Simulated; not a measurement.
# CO on a W(110) slab cut from the Im-3m phase: a line through an energy map

Aim: follow the energy of CO on a W(110) slab cut from the Im-3m phase (12 atoms of substrate and one adsorbate in a 2 × 2 cell) along one coordinate, height of C13 above the plane of W9, with the other held at tilt of the C13-O14 axis from the surface normal = 75°.

The COD cell was measured well above room temperature, so it is larger than a cold one.

Program: an electronic-structure code. Level of theory: DFT PBE, scalar-relativistic, plane waves, PAW. These are calculated values, not measurements.

16 further runs of the same task are left out: 1 for a known fault of the program, 1 that didn't finish, 14 set aside as unsound or not needed.

**1. Starting point**

Symmetry: Cm, No. 8, monoclinic system. Conventional cell: a = 6.367 Å, b = 9.004 Å, c = 22.356 Å, α = 90.00°, β = 90.00°, γ = 90.00°. Around W (site symmetry m) lie 6 W at 2.70 to 2.76 Å. W (site symmetry 1) is surrounded by 6 W at 2.70 to 2.76 Å. Around W (site symmetry m) lie 8 W at 2.70 to 2.76 Å. W (site symmetry 1) has 8 W at 2.70 to 2.76 Å as nearest neighbours. Around W (site symmetry m) lie 1 C at 2.08 Å. Only part of the 11 independent sites is listed.

As a file:

```
CELL_PARAMETERS angstrom
5.51409 0.00000 0.00000
-1.83803 5.19873 0.00000
0.00000 0.00000 22.35601
ATOMIC_POSITIONS crystal
W 0.25000 0.25000 0.17892
W 0.25000 0.75000 0.17892
W 0.75000 0.25000 0.17892
W 0.75000 0.75000 0.17892
W 0.00000 0.00000 0.27635
W 0.00000 0.50000 0.27635
W 0.50000 0.00000 0.27635
W 0.50000 0.50000 0.27635
W 0.25000 0.25000 0.37377
W 0.25000 0.75000 0.37377
W 0.75000 0.25000 0.37377
W 0.75000 0.75000 0.37377
C 0.25000 0.25000 0.46681
O 0.42598 0.42598 0.48024
```

This is the geometry of the first run shown, built on a cell relaxed beforehand with the same method.

**2. Plan of the line**

Atoms count from 1 in the order of the input.

CO stands on one site of a rigid substrate while its tilt and height are varied at a fixed bond length.

First coordinate, tilt of the C13-O14 axis from the surface normal: 7 values from 0 to 90 °. Second coordinate, height of C13 above the plane of W9: 6 values from 2.08 to 3.63 Å.

Nothing else is relaxed. Points are written as (first, second).

**3. Point (75°, 2.08 Å)**

A dipole layer in the vacuum cancels the field that periodic copies would set up if the slab's two faces differ.

input.yaml

```yaml
crystal:
  lattice:
    - [5.5140853208, 0.0, 0.0]
    - [-1.8380284403, 5.1987294965, 0.0]
    - [0.0, 0.0, 22.356005068]
  atoms:
    - { symbol: W, position: [0.25, 0.25, 0.1789228437] }
    - { symbol: W, position: [0.25, 0.75, 0.1789228437] }
    - { symbol: W, position: [0.75, 0.25, 0.1789228437] }
    - { symbol: W, position: [0.75, 0.75, 0.1789228437] }
    - { symbol: W, position: [0.0, 0.0, 0.2763477072] }
    - { symbol: W, position: [0.0, 0.5, 0.2763477072] }
    - { symbol: W, position: [0.5, 0.0, 0.2763477072] }
    - { symbol: W, position: [0.5, 0.5, 0.2763477072] }
    - { symbol: W, position: [0.25, 0.25, 0.3737700471] }
    - { symbol: W, position: [0.25, 0.75, 0.3737700471] }
    - { symbol: W, position: [0.75, 0.25, 0.3737700471] }
    - { symbol: W, position: [0.75, 0.75, 0.3737700471] }
    - { symbol: C, position: [0.25, 0.25, 0.4668099258] }
    - { symbol: O, position: [0.4259782187, 0.4259782187, 0.4802394313] }
basis:
  ecutwfc: 420
kpoints:
  mp_grid: { grid: [5, 5, 1] }
hamiltonian:
  xc: pbe
scf:
  occupations: { method: gaussian, width: 0.1 }
output:
  forces: true
  eigenvalues: true
efield:
  axis: 3
  dipole_correction: true
  ramp_width: 0.04
```

On the command line:

```sh
$ dft run input.yaml --threads 4 --pin off --max-ram 12288MiB --backend cpu --events-out ev --progress --plain --runs-dir out
```

Output, shortened:

```text
Warning: RAYON_NUM_THREADS=4 ignored (pool sized by the plan → 4); use --threads N
[...]
Pseudopotentials: kind: paw
Pseudopotential: W, paw, valence charge 14, recommended cutoff 420 eV (normal), W.paw
Pseudopotential: C, paw, valence charge 4, recommended cutoff 420 eV (normal), C.paw
Pseudopotential: O, paw, valence charge 6, recommended cutoff 420 eV (normal), O.paw
Functional definition: PBE
[...]
Crystal: 14 atoms, lattice volume = 640.863 Å³
Basis set: ecut = 420 eV, 12555 PW (Γ), exchange–correlation on 80×80×300 points (8 copies of the dense FFT grid, shifted against one another)
Bands: 107, of which v1, the nominal top of the filled ones, is band 89 counted from 1 (88 counted from 0)
Symmetry: 2 space group operations
Space group: Cm (ITA 8), of the structure as read, at distance tolerance 8.6e-5 Å
k-points: 9 of 25 (time reversal used)
[...]
SCF iter   1: F=—  HF=-125422.330924 eV  |F-HF|=—  |Δ(HF+E_count)|=         —  Δρ=9.17e-3  dr2=2.94e0  ethr=1.77e-3  p=-0.020 e·Å  D=-5.52e-3 V/Å  ΔV_dip=0.12 eV  dr2_dipole=1.86e-1  V_vac-E_F(+/−)=5.19/5.07 eV  ⟨swp⟩=9.8  Hψ=5100  notcnv=0
[...]
SCF iter   9: F=-125422.121926 eV  HF=-125422.121926 eV  |F-HF|=1.58e-7  |Δ(HF+E_count)|=   2.90e-7  Δρ=1.40e-6  dr2=2.72e-8  ethr=5.62e-11  p=0.067 e·Å  D=1.88e-2 V/Å  ΔV_dip=-0.42 eV  dr2_dipole=4.15e-9  V_vac-E_F(+/−)=4.48/4.90 eV  ⟨swp⟩=16.6  Hψ=4973  notcnv=0
[...]
SCF converged after 9 iterations
Free energy (F): -125422.121926 eV
[...]
E sigma→0 (E₀):  -125422.090916 eV
Entropy (-TS):   -0.062022 eV (-4.430 meV/atom)
Fermi energy:    3.803298 eV
Dipole field:    D = 0.018889 V/Å  (p = 0.066897 e·Å, saw-weighted, corrected)
Work function:   Φ+ = 4.4787 eV   Φ− = 4.9010 eV
Levels:          The Fermi level and band energies are counted from a zero that moves with the ramp; work functions are not
[...]
--- Forces (eV/Å), atoms counted from 1 ---
  atom   1  W     -0.01257080    -0.01777780     0.03421249
  atom   2  W      0.02850115     0.01202158    -0.08455423
  atom   3  W      0.00183367     0.03087833    -0.08455423
  atom   4  W     -0.04285067    -0.06060000    -0.02535584
  atom   5  W     -0.15997011    -0.22623190    -0.16347955
  atom   6  W     -0.02715992     0.07960183     0.03524879
  atom   7  W      0.08410263     0.00092732     0.03524879
  atom   8  W      0.21132296     0.29885579    -0.36644837
[...]
--- Band table (eV; the first three rows and the last of 9) ---
[...]
```

Wall time 19 s (4 threads of Arm Neoverse V1, shared host); peak memory 1.7 GiB.

This gives work function 4.48 eV (top face), 4.90 eV (bottom face); dipole along +c 0.067 e·Å per cell.

**4. Grid point (75°, 2.30 Å)**

Edit input.yaml of step 3 so:

```diff
@@ -18,4 +18,4 @@
     - { symbol: W, position: [0.75, 0.75, 0.3737700471] }
-    - { symbol: C, position: [0.25, 0.25, 0.4668099258] }
-    - { symbol: O, position: [0.4259782187, 0.4259782187, 0.4802394313] }
+    - { symbol: C, position: [0.25, 0.25, 0.4766506822] }
+    - { symbol: O, position: [0.4259782187, 0.4259782187, 0.4900801877] }
 basis:
```

On the command line:

```sh
$ dft run input.yaml --threads 4 --pin off --max-ram 12288MiB --backend cpu --events-out ev --progress --plain --runs-dir out
```

Output, shortened:

```text
Warning: RAYON_NUM_THREADS=4 ignored (pool sized by the plan → 4); use --threads N
[...]
[... 5 set-up lines as earlier in the session ...]
[...]
Crystal: 14 atoms, lattice volume = 640.863 Å³
Basis set: ecut = 420 eV, 12555 PW (Γ), exchange–correlation on 80×80×300 points (8 copies of the dense FFT grid, shifted against one another)
Bands: 107, of which v1, the nominal top of the filled ones, is band 89 counted from 1 (88 counted from 0)
[... 2 set-up lines as earlier in the session ...]
k-points: 9 of 25 (time reversal used)
[...]
SCF converged after 9 iterations
Free energy (F): -125422.335002 eV
[...]
E sigma→0 (E₀):  -125422.299728 eV
Entropy (-TS):   -0.070547 eV (-5.039 meV/atom)
Fermi energy:    3.850046 eV
Dipole field:    D = 0.023029 V/Å  (p = 0.081560 e·Å, saw-weighted, corrected)
Work function:   Φ+ = 4.3711 eV   Φ− = 4.8859 eV
Levels:          The Fermi level and band energies are counted from a zero that moves with the ramp; work functions are not
[...]
--- Forces (eV/Å), atoms counted from 1 ---
  atom   1  W     -0.00108975    -0.00154114    -0.02278267
  atom   2  W      0.01654457     0.00509740    -0.04818382
  atom   3  W     -0.00070898     0.01729751    -0.04818382
  atom   4  W     -0.02717386    -0.03842964    -0.07281778
  atom   5  W     -0.11072132    -0.15658359    -0.00105006
  atom   6  W     -0.02409965     0.05099422     0.01646503
  atom   7  W      0.05611103    -0.00572330     0.01646503
  atom   8  W      0.14368081     0.20319535    -0.14328259
[...]
--- Band table (eV; the first three rows and the last of 9) ---
[...]
```

Wall time 18 s (4 threads of Arm Neoverse V1, shared host); peak memory 1.7 GiB.

From the log: work function 4.37 eV (top face), 4.89 eV (bottom face); dipole along +c 0.082 e·Å per cell.

**5. Point (75°, 2.52 Å)**

Edit input.yaml of step 4 so:

```diff
@@ -18,4 +18,4 @@
     - { symbol: W, position: [0.75, 0.75, 0.3737700471] }
-    - { symbol: C, position: [0.25, 0.25, 0.4766506822] }
-    - { symbol: O, position: [0.4259782187, 0.4259782187, 0.4900801877] }
+    - { symbol: C, position: [0.25, 0.25, 0.4864914386] }
+    - { symbol: O, position: [0.4259782187, 0.4259782187, 0.4999209441] }
 basis:
```

On the command line:

```sh
$ dft run input.yaml --threads 4 --pin off --max-ram 12288MiB --backend cpu --events-out ev --progress --plain --runs-dir out
```

Output, shortened:

```text
[...]
SCF converged after 9 iterations
Free energy (F): -125422.377045 eV
[...]
E sigma→0 (E₀):  -125422.341025 eV
Entropy (-TS):   -0.072041 eV (-5.146 meV/atom)
Fermi energy:    3.852466 eV
Dipole field:    D = 0.022778 V/Å  (p = 0.080670 e·Å, saw-weighted, corrected)
Work function:   Φ+ = 4.3699 eV   Φ− = 4.8791 eV
Levels:          The Fermi level and band energies are counted from a zero that moves with the ramp; work functions are not
[...]
--- Forces (eV/Å), atoms counted from 1 ---
  atom   1  W      0.00445881     0.00630571    -0.03336276
  atom   2  W      0.00676986     0.00231581    -0.03311950
  atom   3  W     -0.00007326     0.00715462    -0.03311950
  atom   4  W     -0.01535825    -0.02171985    -0.05449715
  atom   5  W     -0.08293722    -0.11729094     0.07200529
  atom   6  W     -0.00917069     0.02839837     0.01687979
  atom   7  W      0.02983114     0.00081991     0.01687979
  atom   8  W      0.09572865     0.13538075    -0.02235986
[...]
--- Band table (eV; the first three rows and the last of 9) ---
[...]
```

It took 20 s on 4 threads of Arm Neoverse V1, shared host; peak memory 1.7 GiB.

This gives work function 4.37 eV (top face), 4.88 eV (bottom face); dipole along +c 0.081 e·Å per cell.

**6. Point (75°, 2.78 Å)**

Edit input.yaml of step 5 so:

```diff
@@ -18,4 +18,4 @@
     - { symbol: W, position: [0.75, 0.75, 0.3737700471] }
-    - { symbol: C, position: [0.25, 0.25, 0.4864914386] }
-    - { symbol: O, position: [0.4259782187, 0.4259782187, 0.4999209441] }
+    - { symbol: C, position: [0.25, 0.25, 0.4981214235] }
+    - { symbol: O, position: [0.4259782187, 0.4259782187, 0.511550929] }
 basis:
```

On the command line:

```sh
$ dft run input.yaml --threads 4 --pin off --max-ram 12288MiB --backend cpu --events-out ev --progress --plain --runs-dir out
```

Output, shortened:

```text
[...]
SCF converged after 9 iterations
Free energy (F): -125422.396762 eV
[...]
E sigma→0 (E₀):  -125422.361588 eV
Entropy (-TS):   -0.070348 eV (-5.025 meV/atom)
Fermi energy:    3.808458 eV
Dipole field:    D = 0.018267 V/Å  (p = 0.064694 e·Å, saw-weighted, corrected)
Work function:   Φ+ = 4.4762 eV   Φ− = 4.8846 eV
Levels:          The Fermi level and band energies are counted from a zero that moves with the ramp; work functions are not
[...]
--- Forces (eV/Å), atoms counted from 1 ---
  atom   1  W      0.00284501     0.00402345    -0.01833736
  atom   2  W      0.00193808     0.00230717    -0.01938271
  atom   3  W      0.00152919     0.00259630    -0.01938271
  atom   4  W     -0.00688135    -0.00973170    -0.01845174
  atom   5  W     -0.04797095    -0.06784117     0.07611594
  atom   6  W     -0.00087064     0.01162363     0.01708145
  atom   7  W      0.01124908     0.00305370     0.01708145
  atom   8  W      0.05224628     0.07388740     0.03182223
[...]
--- Band table (eV; the first three rows and the last of 9) ---
[...]
```

Wall time 18 s (4 threads of Arm Neoverse V1, shared host); peak memory 1.7 GiB.

From the log: work function 4.48 eV (top face), 4.88 eV (bottom face); dipole along +c 0.065 e·Å per cell.

**7. Grid point (75°, 3.13 Å)**

Edit input.yaml of step 6 so:

```diff
@@ -18,4 +18,4 @@
     - { symbol: W, position: [0.75, 0.75, 0.3737700471] }
-    - { symbol: C, position: [0.25, 0.25, 0.4981214235] }
-    - { symbol: O, position: [0.4259782187, 0.4259782187, 0.511550929] }
+    - { symbol: C, position: [0.25, 0.25, 0.5137771723] }
+    - { symbol: O, position: [0.4259782187, 0.4259782187, 0.5272066778] }
 basis:
```

On the command line:

```sh
$ dft run input.yaml --threads 4 --pin off --max-ram 12288MiB --backend cpu --events-out ev --progress --plain --runs-dir out
```

Output, shortened:

```text
[...]
SCF converged after 9 iterations
Free energy (F): -125422.423465 eV
[...]
E sigma→0 (E₀):  -125422.390382 eV
Entropy (-TS):   -0.066167 eV (-4.726 meV/atom)
Fermi energy:    3.749760 eV
Dipole field:    D = 0.011119 V/Å  (p = 0.039378 e·Å, saw-weighted, corrected)
Work function:   Φ+ = 4.6285 eV   Φ− = 4.8771 eV
Levels:          The Fermi level and band energies are counted from a zero that moves with the ramp; work functions are not
[...]
--- Forces (eV/Å), atoms counted from 1 ---
  atom   1  W      0.00042460     0.00060047    -0.00143786
  atom   2  W     -0.00008316     0.00189266    -0.00162960
  atom   3  W      0.00181214     0.00055248    -0.00162960
  atom   4  W     -0.00189682    -0.00268250     0.00249189
  atom   5  W     -0.01750614    -0.02475742     0.04428798
  atom   6  W     -0.00066301     0.00313506     0.01113060
  atom   7  W      0.00317676     0.00041993     0.01113060
  atom   8  W      0.02005152     0.02835713     0.03653570
[...]
--- Band table (eV; the first three rows and the last of 9) ---
[...]
```

Run time: 18 s. Hardware: 4 threads of Arm Neoverse V1, shared host; peak memory 1.7 GiB.

Read from this run: work function 4.63 eV (top face), 4.88 eV (bottom face); dipole along +c 0.039 e·Å per cell.

**8. The run at (75°, 3.63 Å)**

Edit input.yaml of step 7 so:

```diff
@@ -18,4 +18,4 @@
     - { symbol: W, position: [0.75, 0.75, 0.3737700471] }
-    - { symbol: C, position: [0.25, 0.25, 0.5137771723] }
-    - { symbol: O, position: [0.4259782187, 0.4259782187, 0.5272066778] }
+    - { symbol: C, position: [0.25, 0.25, 0.5361425278] }
+    - { symbol: O, position: [0.4259782187, 0.4259782187, 0.5495720332] }
 basis:
```

On the command line:

```sh
$ dft run input.yaml --threads 4 --pin off --max-ram 12288MiB --backend cpu --events-out ev --progress --plain --runs-dir out
```

Output, shortened:

```text
Warning: RAYON_NUM_THREADS=4 ignored (pool sized by the plan → 4); use --threads N
[...]
[... 5 set-up lines as earlier in the session ...]
[...]
Crystal: 14 atoms, lattice volume = 640.863 Å³
Basis set: ecut = 420 eV, 12555 PW (Γ), exchange–correlation on 80×80×300 points (8 copies of the dense FFT grid, shifted against one another)
Bands: 107, of which v1, the nominal top of the filled ones, is band 89 counted from 1 (88 counted from 0)
[... 2 set-up lines as earlier in the session ...]
k-points: 9 of 25 (time reversal used)
[...]
SCF converged after 9 iterations
Free energy (F): -125422.445403 eV
[...]
E sigma→0 (E₀):  -125422.412754 eV
Entropy (-TS):   -0.065297 eV (-4.664 meV/atom)
Fermi energy:    3.701791 eV
Dipole field:    D = 0.004363 V/Å  (p = 0.015453 e·Å, saw-weighted, corrected)
Work function:   Φ+ = 4.7605 eV   Φ− = 4.8581 eV
Levels:          The Fermi level and band energies are counted from a zero that moves with the ramp; work functions are not
[...]
--- Forces (eV/Å), atoms counted from 1 ---
  atom   1  W     -0.00053885    -0.00076205     0.00982895
  atom   2  W     -0.00063208     0.00106188     0.01085608
  atom   3  W      0.00121185    -0.00024197     0.01085608
  atom   4  W      0.00010295     0.00014559     0.01124022
  atom   5  W     -0.00418927    -0.00592452     0.01261381
  atom   6  W     -0.00107673     0.00086354     0.00385750
  atom   7  W      0.00117306    -0.00072730     0.00385750
  atom   8  W      0.00524686     0.00742017     0.01985716
[...]
--- Band table (eV; the first three rows and the last of 9) ---
[...]
```

Run time: 18 s. Hardware: 4 threads of Arm Neoverse V1, shared host; peak memory 1.7 GiB.

Read from this run: work function 4.76 eV (top face), 4.86 eV (bottom face); dipole along +c 0.015 e·Å per cell.

**9. Results**

```
height of C13 above the plane of W9 (Å)  step  energy (eV)  slope (eV per Å)  work function of the top face (eV)  dipole moment (e·Å)
                                   2.08     3         0.32             −1.88                                4.48                0.067
                                   2.30     4         0.11             −0.39                                4.37                0.082
                                   2.52     5         0.07             −0.09                                4.37                0.081
                                   2.78     6        0.049             −0.08                                4.48                0.065
                                   3.13     7        0.022             −0.07                                4.63                0.039
                                   3.63     8         0.00             −0.02                                4.76                0.015
```

Energies count from the lowest point of the line. Slopes come from the forces (and the stress, where the cell changes), not from differences of energies.

In words: The energy is lowest at the end of the line, 3.63 Å, so the minimum along this coordinate may lie outside the range. The highest point computed, at 2.08 Å, lies 0.32 eV above the lowest. This is one cut through a surface in two coordinates; the map's lowest point lies off it. The runs treat W without spin-orbit coupling. The final runs have no spin polarisation, so no magnetic state was tried and one may lie lower.
